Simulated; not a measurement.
# F on a Ge(100) slab cut from the Fd-3m phase: a line through an energy map

Aim: follow the energy of F on a Ge(100) slab cut from the Fd-3m phase (4 atoms of substrate and one adsorbate in a 1 × 1 cell) along one coordinate, position of F5 along the second surface vector, from above Ge4, with the other held at position of F5 along the first surface vector, from above Ge4 = 0.500.

Method: DFT PBE+D3(BJ), scalar-relativistic, plane waves, PAW.

4 further runs of the same task are left out: 4 set aside as unsound or not needed.

### Step 1. The starting structure

The structure is orthorhombic, space group Pmm2 (No. 25). The conventional cell has a = 4.030 Å, b = 4.030 Å, c = 21.742 Å, α = 90.00°, β = 90.00°, γ = 90.00°. Ge (site symmetry mm2) is surrounded by 2 Ge at 2.47 Å. Ge (site symmetry mm2) has 4 Ge at 2.47 to 2.51 Å as nearest neighbours. Around Ge (site symmetry mm2) lie 2 Ge at 2.47 Å and 2 F at 3.45 Å. Around F (site symmetry mm2) lie 2 Ge at 3.45 Å.

Coordinates:

```xyz
5
Lattice="4.0304 0.0000 0.0000 0.0000 4.0304 0.0000 0.0000 0.0000 21.7417" Properties=species:S:1:pos:R:3 pbc="T T T"
Ge    0.0000    2.0152    4.0000
Ge    0.0000    0.0000    5.4249
Ge    2.0152    0.0000    6.9179
Ge    2.0152    2.0152    8.3417
F     4.0304    2.0152   11.1417
```

This is the geometry of the first run shown, built on a cell relaxed beforehand with the same method.

### Step 2. The scan

Atoms count from 1 in the order of the input.

F is moved over the surface cell at a fixed height above a rigid substrate; the origin of the map has the adsorbate above Ge4; the height is held at 2.80 Å.

The axes are (1) position of F5 along the first surface vector, from above Ge4: 8 values from 0.000 to 0.875, periodic; (2) position of F5 along the second surface vector, from above Ge4: 8 values from 0.000 to 0.875, periodic.

Nothing else is relaxed. Points are written as (first, second).

The two vectors of the plane (Å): (4.030, 0.000, 0.000); (0.000, 4.030, 0.000).

### Step 3. Grid point (4/8, 0/8) of the map's two axes

The cell repeats along c, and a dipole correction in the vacuum removes the field between the copies.

input.yaml

```yaml
crystal:
  lattice:
    - [4.0303587917, 0.0, 0.0]
    - [0.0, 4.0303587917, 0.0]
    - [0.0, 0.0, 21.7416627734]
  atoms:
    - { symbol: Ge, position: [0.0, 0.5, 0.1839785688] }
    - { symbol: Ge, position: [0.0, 0.0, 0.2495184969] }
    - { symbol: Ge, position: [0.5, 0.0, 0.3181867399] }
    - { symbol: Ge, position: [0.5, 0.5, 0.3836717946] }
    - { symbol: F, position: [1.0, 0.5, 0.5124567927] }
basis:
  ecutwfc: 420
kpoints:
  mp_grid: { grid: [7, 7, 1] }
hamiltonian:
  xc: pbe
  pseudopotentials: { kind: paw, paw: { folder: soft_1 } }
  dispersion: d3bj
scf:
  occupations: { method: gaussian, width: 0.1 }
output:
  forces: true
  eigenvalues: true
efield:
  axis: 3
  dipole_correction: true
  ramp_width: 0.04
```

On the command line:

```sh
$ dft run input.yaml --threads 1 --pin off --max-ram 3072MiB --backend cpu --events-out ev --progress --plain --runs-dir out
```

Output, shortened:

```text
Warning: RAYON_NUM_THREADS=1 ignored (pool sized by the plan → 1); use --threads N
[...]
Pseudopotentials: kind: paw
Pseudopotential: Ge, paw, valence charge 14, recommended cutoff 420 eV (normal), <dir>
Pseudopotential: F, paw, valence charge 7, recommended cutoff 420 eV (normal), <dir>
Functional definition: PBE
[...]
Crystal: 5 atoms, lattice volume = 353.167 Å³
Basis set: ecut = 420 eV, 6937 PW (Γ), exchange–correlation on 54×54×300 points (8 copies of the dense FFT grid, shifted against one another)
Bands: 38, of which v1, the nominal top of the filled ones, is band 32 counted from 1 (31 counted from 0)
Symmetry: 4 space group operations
Space group: Pmm2 (ITA 25), of the structure as read, at distance tolerance 7.1e-5 Å
k-points: 16 of 49
[...]
SCF iter   1: F=—  HF=-17987.543932 eV  |F-HF|=—  |Δ(HF+E_count)|=         —  Δρ=4.33e-2  dr2=1.68e1  ethr=3.10e-3  p=-0.000 e·Å  D=-1.72e-7 V/Å  ΔV_dip=0.00 eV  dr2_dipole=5.79e0  V_vac-E_F(+/−)=6.20/6.20 eV  ⟨swp⟩=7.2  Hψ=2640  notcnv=0
[...]
SCF iter  18: F=-17983.519166 eV  HF=-17983.519166 eV  |F-HF|=1.44e-8  |Δ(HF+E_count)|=   2.66e-8  Δρ=1.56e-6  dr2=6.57e-9  ethr=1.59e-10  p=-0.484 e·Å  D=-2.48e-1 V/Å  ΔV_dip=5.39 eV  dr2_dipole=2.95e-10  V_vac-E_F(+/−)=10.25/4.86 eV  ⟨swp⟩=10.8  Hψ=2788  notcnv=0
[...]
SCF converged after 18 iterations
Free energy (F): -17983.519166 eV
[...]
E sigma→0 (E₀):  -17983.501625 eV
Entropy (-TS):   -0.035081 eV (-7.016 meV/atom)
Fermi energy:    -3.308182 eV
Dipole field:    D = -0.247889 V/Å  (p = -0.483810 e·Å, saw-weighted, corrected)
Work function:   Φ+ = 10.2491 eV   Φ− = 4.8596 eV
Levels:          The Fermi level and band energies are counted from a zero that moves with the ramp; work functions are not
[...]
--- Forces (eV/Å), atoms counted from 1 ---
  atom   1  Ge     0.00000000     0.00000000    -0.12615312
  atom   2  Ge     0.00000000     0.00000000     0.15838804
  atom   3  Ge     0.00000000     0.00000000     0.02652015
  atom   4  Ge     0.00000000     0.00000000     1.22763502
  atom   5  F      0.00000000     0.00000000    -1.28640934
[...]
--- Band table (eV; the first three rows and the last of 16) ---
[...]
```

Wall time 12 s (1 thread of Intel Xeon Platinum 8559C (Emerald Rapids), shared host); peak memory 0.56 GiB.

Read from this run: work function 10.25 eV (top face), 4.86 eV (bottom face); dipole along +c -0.484 e·Å per cell.

### Step 4. Grid point (4/8, 1/8) of the map's two axes

Changes to input.yaml since step 3:

```diff
@@ -10,3 +10,3 @@
     - { symbol: Ge, position: [0.5, 0.5, 0.3836717946] }
-    - { symbol: F, position: [1.0, 0.5, 0.5124567927] }
+    - { symbol: F, position: [1.0, 0.625, 0.5124567927] }
 basis:
```

On the command line:

```sh
$ dft run input.yaml --threads 1 --pin off --max-ram 3072MiB --backend cpu --events-out ev --progress --plain --runs-dir out
```

Output, shortened:

```text
Warning: RAYON_NUM_THREADS=1 ignored (pool sized by the plan → 1); use --threads N
[...]
[... 4 set-up lines as earlier in the session ...]
[...]
Crystal: 5 atoms, lattice volume = 353.167 Å³
Basis set: ecut = 420 eV, 6937 PW (Γ), exchange–correlation on 54×54×300 points (8 copies of the dense FFT grid, shifted against one another)
Bands: 38, of which v1, the nominal top of the filled ones, is band 32 counted from 1 (31 counted from 0)
Symmetry: 2 space group operations
Space group: Pm (ITA 6), of the structure as read, at distance tolerance 7.1e-5 Å
k-points: 16 of 49 (time reversal used)
[...]
SCF iter  24: F=-17983.480028 eV  HF=-17983.480028 eV  |F-HF|=1.04e-8  |Δ(HF+E_count)|=   3.16e-8  Δρ=4.37e-6  dr2=2.12e-8  ethr=1.59e-10  p=-0.485 e·Å  D=-2.48e-1 V/Å  ΔV_dip=5.40 eV  dr2_dipole=3.93e-10  V_vac-E_F(+/−)=10.26/4.86 eV  ⟨swp⟩=9.9  Hψ=2930  notcnv=0
[...]
SCF converged after 24 iterations
Free energy (F): -17983.480028 eV
[...]
E sigma→0 (E₀):  -17983.461040 eV
Entropy (-TS):   -0.037974 eV (-7.595 meV/atom)
Fermi energy:    -3.316643 eV
Dipole field:    D = -0.248353 V/Å  (p = -0.484716 e·Å, saw-weighted, corrected)
Work function:   Φ+ = 10.2621 eV   Φ− = 4.8625 eV
Levels:          The Fermi level and band energies are counted from a zero that moves with the ramp; work functions are not
[...]
--- Forces (eV/Å), atoms counted from 1 ---
  atom   1  Ge     0.00000000     0.01467730    -0.12108106
  atom   2  Ge     0.00000000     0.01288709     0.15325373
  atom   3  Ge     0.00000000    -0.04772507     0.02044883
  atom   4  Ge     0.00000000     0.16735422     1.16098457
  atom   5  F      0.00000000    -0.14719770    -1.21361048
[...]
--- Band table (eV; the first three rows and the last of 16) ---
[...]
```

It took 14 s on 1 thread of Intel Xeon Platinum 8559C (Emerald Rapids), shared host; peak memory 0.56 GiB.

Read from this run: work function 10.26 eV (top face), 4.86 eV (bottom face); dipole along +c -0.485 e·Å per cell.

### Step 5. Grid point (4/8, 2/8) of the map's two axes

Changes to input.yaml since step 4:

```diff
@@ -10,3 +10,3 @@
     - { symbol: Ge, position: [0.5, 0.5, 0.3836717946] }
-    - { symbol: F, position: [1.0, 0.625, 0.5124567927] }
+    - { symbol: F, position: [1.0, 0.75, 0.5124567927] }
 basis:
```

On the command line:

```sh
$ dft run input.yaml --threads 1 --pin off --max-ram 3072MiB --backend cpu --events-out ev --progress --plain --runs-dir out
```

Output, shortened:

```text
Warning: RAYON_NUM_THREADS=1 ignored (pool sized by the plan → 1); use --threads N
[...]
[... 4 set-up lines as earlier in the session ...]
[...]
Crystal: 5 atoms, lattice volume = 353.167 Å³
Basis set: ecut = 420 eV, 6937 PW (Γ), exchange–correlation on 54×54×300 points (8 copies of the dense FFT grid, shifted against one another)
Bands: 38, of which v1, the nominal top of the filled ones, is band 32 counted from 1 (31 counted from 0)
[... 2 set-up lines as earlier in the session ...]
k-points: 16 of 49 (time reversal used)
[...]
SCF iter  32: F=-17983.385834 eV  HF=-17983.385834 eV  |F-HF|=1.89e-8  |Δ(HF+E_count)|=   3.75e-8  Δρ=8.51e-6  dr2=6.53e-8  ethr=1.59e-10  p=-0.487 e·Å  D=-2.49e-1 V/Å  ΔV_dip=5.42 eV  dr2_dipole=2.29e-9  V_vac-E_F(+/−)=10.29/4.87 eV  ⟨swp⟩=10.6  Hψ=3010  notcnv=0
[...]
SCF converged after 32 iterations
Free energy (F): -17983.385834 eV
[...]
E sigma→0 (E₀):  -17983.362292 eV
Entropy (-TS):   -0.047084 eV (-9.417 meV/atom)
Fermi energy:    -3.336471 eV
Dipole field:    D = -0.249453 V/Å  (p = -0.486864 e·Å, saw-weighted, corrected)
Work function:   Φ+ = 10.2918 eV   Φ− = 4.8683 eV
Levels:          The Fermi level and band energies are counted from a zero that moves with the ramp; work functions are not
[...]
--- Forces (eV/Å), atoms counted from 1 ---
  atom   1  Ge     0.00000000     0.02223028    -0.10751813
  atom   2  Ge     0.00000000     0.01934142     0.14120173
  atom   3  Ge     0.00000000    -0.07044230     0.00262395
  atom   4  Ge     0.00000000     0.23598061     0.99663340
  atom   5  F      0.00000000    -0.20712359    -1.03293927
[...]
--- Band table (eV; the first three rows and the last of 16) ---
[...]
```

It took 19 s on 1 thread of Intel Xeon Platinum 8559C (Emerald Rapids), shared host; peak memory 0.56 GiB.

From the log: work function 10.29 eV (top face), 4.87 eV (bottom face); dipole along +c -0.487 e·Å per cell.

### Step 6. Point (4/8, 3/8) of the map's two axes

Changes to input.yaml since step 5:

```diff
@@ -10,3 +10,3 @@
     - { symbol: Ge, position: [0.5, 0.5, 0.3836717946] }
-    - { symbol: F, position: [1.0, 0.75, 0.5124567927] }
+    - { symbol: F, position: [1.0, 0.875, 0.5124567927] }
 basis:
```

On the command line:

```sh
$ dft run input.yaml --threads 1 --pin off --max-ram 3072MiB --backend cpu --events-out ev --progress --plain --runs-dir out
```

Output, shortened:

```text
Warning: RAYON_NUM_THREADS=1 ignored (pool sized by the plan → 1); use --threads N
[...]
[... 4 set-up lines as earlier in the session ...]
[...]
Crystal: 5 atoms, lattice volume = 353.167 Å³
Basis set: ecut = 420 eV, 6937 PW (Γ), exchange–correlation on 54×54×300 points (8 copies of the dense FFT grid, shifted against one another)
Bands: 38, of which v1, the nominal top of the filled ones, is band 32 counted from 1 (31 counted from 0)
[... 2 set-up lines as earlier in the session ...]
k-points: 16 of 49 (time reversal used)
[...]
SCF iter  25: F=-17983.291875 eV  HF=-17983.291875 eV  |F-HF|=9.82e-8  |Δ(HF+E_count)|=   6.78e-8  Δρ=3.42e-6  dr2=9.87e-8  ethr=1.59e-10  p=-0.489 e·Å  D=-2.51e-1 V/Å  ΔV_dip=5.45 eV  dr2_dipole=3.07e-8  V_vac-E_F(+/−)=10.32/4.88 eV  ⟨swp⟩=10.1  Hψ=2932  notcnv=0
[...]
SCF converged after 25 iterations
Free energy (F): -17983.291875 eV
[...]
E sigma→0 (E₀):  -17983.263203 eV
Entropy (-TS):   -0.057344 eV (-11.469 meV/atom)
Fermi energy:    -3.358070 eV
Dipole field:    D = -0.250727 V/Å  (p = -0.489350 e·Å, saw-weighted, corrected)
Work function:   Φ+ = 10.3251 eV   Φ− = 4.8739 eV
Levels:          The Fermi level and band energies are counted from a zero that moves with the ramp; work functions are not
[...]
--- Forces (eV/Å), atoms counted from 1 ---
  atom   1  Ge     0.00000000     0.01721516    -0.09374436
  atom   2  Ge     0.00000000     0.01495940     0.13202561
  atom   3  Ge     0.00000000    -0.05300102    -0.01988900
  atom   4  Ge     0.00000000     0.16800391     0.83373661
  atom   5  F      0.00000000    -0.14717948    -0.85217035
[...]
--- Band table (eV; the first three rows and the last of 16) ---
[...]
```

Wall time 14 s (1 thread of Intel Xeon Platinum 8559C (Emerald Rapids), shared host); peak memory 0.56 GiB.

Read from this run: work function 10.33 eV (top face), 4.87 eV (bottom face); dipole along +c -0.489 e·Å per cell.

### Step 7. The run at (4/8, 4/8) of the map's two axes

Changes to input.yaml since step 6:

```diff
@@ -10,3 +10,3 @@
     - { symbol: Ge, position: [0.5, 0.5, 0.3836717946] }
-    - { symbol: F, position: [1.0, 0.875, 0.5124567927] }
+    - { symbol: F, position: [1.0, 1.0, 0.5124567927] }
 basis:
```

On the command line:

```sh
$ dft run input.yaml --threads 1 --pin off --max-ram 3072MiB --backend cpu --events-out ev --progress --plain --runs-dir out
```

Output, shortened:

```text
Warning: RAYON_NUM_THREADS=1 ignored (pool sized by the plan → 1); use --threads N
[...]
[... 4 set-up lines as earlier in the session ...]
[...]
Crystal: 5 atoms, lattice volume = 353.167 Å³
Basis set: ecut = 420 eV, 6937 PW (Γ), exchange–correlation on 54×54×300 points (8 copies of the dense FFT grid, shifted against one another)
Bands: 38, of which v1, the nominal top of the filled ones, is band 32 counted from 1 (31 counted from 0)
[... 2 set-up lines as earlier in the session ...]
k-points: 16 of 49
[...]
SCF iter  23: F=-17983.252471 eV  HF=-17983.252471 eV  |F-HF|=1.16e-8  |Δ(HF+E_count)|=   4.26e-8  Δρ=1.86e-6  dr2=1.20e-8  ethr=1.59e-10  p=-0.490 e·Å  D=-2.51e-1 V/Å  ΔV_dip=5.46 eV  dr2_dipole=4.58e-10  V_vac-E_F(+/−)=10.34/4.88 eV  ⟨swp⟩=11.1  Hψ=2819  notcnv=0
[...]
SCF converged after 23 iterations
Free energy (F): -17983.252471 eV
[...]
E sigma→0 (E₀):  -17983.221579 eV
Entropy (-TS):   -0.061784 eV (-12.357 meV/atom)
Fermi energy:    -3.368674 eV
Dipole field:    D = -0.251092 V/Å  (p = -0.490063 e·Å, saw-weighted, corrected)
Work function:   Φ+ = 10.3390 eV   Φ− = 4.8798 eV
Levels:          The Fermi level and band energies are counted from a zero that moves with the ramp; work functions are not
[...]
--- Forces (eV/Å), atoms counted from 1 ---
  atom   1  Ge     0.00000000     0.00000000    -0.08894110
  atom   2  Ge     0.00000000     0.00000000     0.13040116
  atom   3  Ge     0.00000000     0.00000000    -0.03144106
  atom   4  Ge     0.00000000     0.00000000     0.76854616
  atom   5  F      0.00000000     0.00000000    -0.77858763
[...]
--- Band table (eV; the first three rows and the last of 16) ---
[...]
```

It took 14 s on 1 thread of Intel Xeon Platinum 8559C (Emerald Rapids), shared host; peak memory 0.56 GiB.

This gives work function 10.34 eV (top face), 4.88 eV (bottom face); dipole along +c -0.490 e·Å per cell.

### Step 8. The line in numbers

| position of F5 along the second surface vector, from above Ge4 | step | energy (eV) | slope (eV per unit fraction) |
| --- | --- | --- | --- |
| 0.000 | 3 | 0.00 | 0.00 |
| 0.125 | 4 | 0.039 | 0.59 |
| 0.250 | 5 | 0.13 | 0.83 |
| 0.375 | 6 | 0.23 | 0.59 |
| 0.500 | 7 | 0.27 | 0.00 |
| 0.625 | – | 0.23 | −0.59 |
| 0.750 | – | 0.13 | −0.83 |
| 0.875 | – | 0.039 | −0.59 |

Energies count from the lowest point of the line. Rows without a step come from runs not printed here or follow by symmetry. Slopes come from the forces (and the stress, where the cell changes), not from differences of energies.

**Reading.** Along the line the energy is lowest at 0.000. The highest point computed, at 0.500, lies 0.27 eV above the lowest. This is one cut through a surface in two coordinates; the map's lowest point lies off it. The host is rigid and the atom is kept to this plane, so wells and barriers of the map are not those of diffusion. The final runs have no spin polarisation, so no magnetic state was tried and one may lie lower.
